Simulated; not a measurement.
# AlCl2F: trial inputs and their diagnosis

Aim: try 3 inputs for AlCl2F as typed, read how each ends, and find what has to change.

Computed with an electronic-structure code, Gaussian basis. Level: the settings change from run to run.

## Step 1: The relaxed structure

The structure was relaxed beforehand with PBE0-D4 in a triple-zeta def2 set.

SMILES `[F][Al]([Cl])[Cl]`, 4 atoms, charge 0, spin multiplicity 1.

Atoms are counted from 1 here; the program's logs count them from 0.

Bond lengths: F1–Al2 1.633 Å, Al2–Cl3 2.065 Å, Al2–Cl4 2.065 Å. Angles: F1–Al2–Cl3 119.3°, F1–Al2–Cl4 119.3°, Cl3–Al2–Cl4 121.4°.

## Step 2: Try 1

Input file in.yaml:

```yaml
crystal:
  periodic: [false, false, false]
  atoms:
    - {symbol: F, position_ang: [0.318711, 0.056616, 0.389238]}
    - {symbol: Al, position_ang: [0.018711, 0.006616, 0.089238]}
    - {symbol: Cl, position_ang: [1.237101, -1.477289, -0.670192]}
    - {symbol: Cl, position_ang: [-1.300392, 1.038945, -1.118010]}
basis:
  gaussian: {orbitals: pcseg-2}
hamiltonian: {xc: {name: r2SCAN0}, dispersion: d4, pseudopotentials: {relativity: none}}
accuracy: high
scf: {lower_state_search: light}
output: {forces: true}
```

On the command line:

```sh
> dft run in.yaml --threads 4 --pin off --events-out ev --progress --plain --max-ram 10444MiB
```

Standard output:

```text
Functional definition: r2SCAN0
  name "r2SCAN0"
  cite "Bursch, Neugebauer, Ehlert & Grimme, J. Chem. Phys. 156, 134105 (2022) doi:10.1063/5.0086040"
  cite "Furness, Kaplan, Ning, Perdew & Sun, J. Phys. Chem. Lett. 11, 8208 (2020) doi:10.1021/acs.jpclett.0c02405"
  cite "Furness, Kaplan, Ning, Perdew & Sun, J. Phys. Chem. Lett. 11, 9248 (2020) doi:10.1021/acs.jpclett.0c03077"
  parent r2scan
  parameter a = 0.25
  parameter k0 = 0.174
  parameter k1 = 0.065
  parameter a1 = 4.9479
  exchange = (1 - a)*r2scan_x(k0 = k0, k1 = k1, a1 = a1) + a*exact_x
  correlation = r2scan_c
2059 factors; integrals over basis functions are off by at most 3.5e-9 eV
mean field evaluation 1: about -33852.8121 eV, gradient 7.3e1 eV
mean field evaluation 2: about -33855.8685 eV, gradient 3.8e1 eV
mean field evaluation 4: about -33857.4915 eV, gradient 2.7e0 eV
mean field evaluation 8: about -33858.4024 eV, gradient 7.5e-1 eV
mean field evaluation 16: about -33858.4062 eV, gradient 1.7e-3 eV
mean field -33858.40617587 eV, -1244.2734769112 hartree, gradient 8.4e-8 eV, S^2 0.000000; 0 other end points of the search recorded, 0 dependent functions left out
the calculation of the forces begins
reference -33858.40617659 eV, -1244.2734769379 hartree; 28, 28 occupied and 104, 104 virtual orbitals, 2059 factors
Total energy: -33858.43641783 eV, -1244.2745882827 hartree
Atom 0 at     0.318711     0.056616     0.389238 Å, force  2257.092780   387.387953  2255.359461 eV/Å
Atom 1 at     0.018711     0.006616     0.089238 Å, force -2259.691441  -387.651305 -2253.630766 eV/Å
Atom 2 at     1.237101    -1.477289    -0.670192 Å, force     0.188675    -0.317808    -1.896780 eV/Å
Atom 3 at    -1.300392     1.038945    -1.118010 Å, force     2.409986     0.581160     0.168086 eV/Å
Dipole moment:     0.660963     0.520948     0.203166 e Å
```

Wall time 4.7 s (4 threads of Intel Xeon 6975P-C, shared host); peak memory 0.54 GiB.

**Diagnosis.** The run converged, but a converged run isn't a right one. One atom was put on top of another. The shortest distance is 0.43 Å (F1–Al2), against 1.63 Å in the relaxed molecule. Its energy is no property of the relaxed molecule. Fix: restore the atom's position.

## Step 3: Try 2

Input file in.yaml:

```yaml
crystal:
  periodic: [false, false, false]
  atoms:
    - {symbol: F, position_ang: [0.100080, 0.371527, 1.678564]}
    - {symbol: Al, position_ang: [0.018711, 0.006616, 0.089238]}
    - {symbol: Cl, position_ang: [1.237101, -1.477289, -0.670192]}
    - {symbol: Cl, position_ang: [-1.300392, 1.038945, -1.118010]}
basis:
  gaussian: {orbitals: "6-31++G**", final_grid: {core_spheres: 8, valence_spheres: 7, degree: 23}}
hamiltonian: {xc: {name: HF}}
correlation: {method: mp2, frozen_orbitals: {F: 0}}
```

Same command.

Standard output:

```text
Functional definition: HF
  name "HF"
  cite "Fock, Z. Phys. 61, 126 (1930) doi:10.1007/BF01340294"
  parent pbe
  exchange = exact_x
  correlation = 0
Error: "frozen_orbitals" has no count for Al
```

It took 0.05 s on 4 threads of Intel Xeon 6975P-C, shared host.

**Diagnosis.** The program refused the input. Frozen orbitals are typed for one element alone, and the program wants a count for each. Fix: leave frozen_orbitals out, or give every element a count that its core really has.

## Step 4: Try 3

Input file in.yaml:

```yaml
crystal:
  periodic: [false, false, false]
  atoms:
    - {symbol: F, position_ang: [0.100080, 0.371527, 1.678564]}
    - {symbol: Al, position_ang: [0.018711, 0.006616, 0.089238]}
    - {symbol: Cl, position_ang: [1.237101, -1.477289, -0.670192]}
    - {symbol: Cl, position_ang: [-1.300392, 1.038945, -1.118010]}
basis:
  gaussian: {orbitals: def2-mTZVPP, fitting: {mean_field: def2-universal-jkfit}}
total_charge: -2
hamiltonian: {xc: {name: RPBE}, pseudopotentials: {relativity: scalar}}
scf: {lower_state_search: off}
output: {forces: true}
```

Launched as before.

Standard output, shortened:

```text
Functional definition: RPBE
  name "RPBE"
  cite "Hammer, Hansen & Nørskov, Phys. Rev. B 59, 7413 (1999) doi:10.1103/PhysRevB.59.7413"
  cite "Perdew, Burke & Ernzerhof, Phys. Rev. Lett. 77, 3865 (1996) doi:10.1103/PhysRevLett.77.3865"
[...]
461 factors; integrals over basis functions are off by at most 1.6e0 eV
[...]
mean field -34437.99234284 eV, -1265.5728756896 hartree, gradient 7.4e-6 eV, S^2 0.000000; 0 other end points of the search recorded, 0 dependent functions left out
[...]
reference -34437.99237644 eV, -1265.5728769244 hartree; 29, 29 occupied and 71, 71 virtual orbitals, 461 factors
Total energy: -34437.99237644 eV, -1265.5728769244 hartree
Relativity: scalar
Atom 0 at     0.100080     0.371527     1.678564 Å, force     0.176136     0.790025     3.441003 eV/Å
Atom 1 at     0.018711     0.006616     0.089238 Å, force     0.045779     0.204813     0.891422 eV/Å
Atom 2 at     1.237101    -1.477289    -0.670192 Å, force     2.557694    -3.143713    -1.695248 eV/Å
Atom 3 at    -1.300392     1.038945    -1.118010 Å, force    -2.779609     2.148875    -2.637177 eV/Å
Dipole moment:    -0.019480    -0.087268    -0.379966 e Å
Checks for a lower state left out: stability, starts, cluster_reference, orbital_swaps, neighbouring_geometries, increment
```

Wall time 0.3 s (4 threads of Intel Xeon 6975P-C, shared host).

Diagnosis: It ended without an error, which proves nothing about the input. The charge is far from anything that the molecule holds. It asks for charge -2; the species has 0. Its energy belongs to another ion. To mend it, type the charge that the molecule really has.

## Step 5: How the tries ended

| try | level | ended | cause | time |
| --- | --- | --- | --- | --- |
| 1 | r2SCAN0/pcseg-2 | converged | one atom was put on top of another | 4.7 s |
| 2 | MP2/6-31++G** | refused | frozen orbitals are typed for one element alone, and the program wants a count for each | 0.05 s |
| 3 | RPBE/def2-mTZVPP | converged | the charge is far from anything that the molecule holds | 0.3 s |

In words: 2 converged, 1 refused. A refusal costs next to no computing time. The dangerous case is the input that converges on a wrong geometry, charge, spin, basis or grid: often only a look at the input shows it.
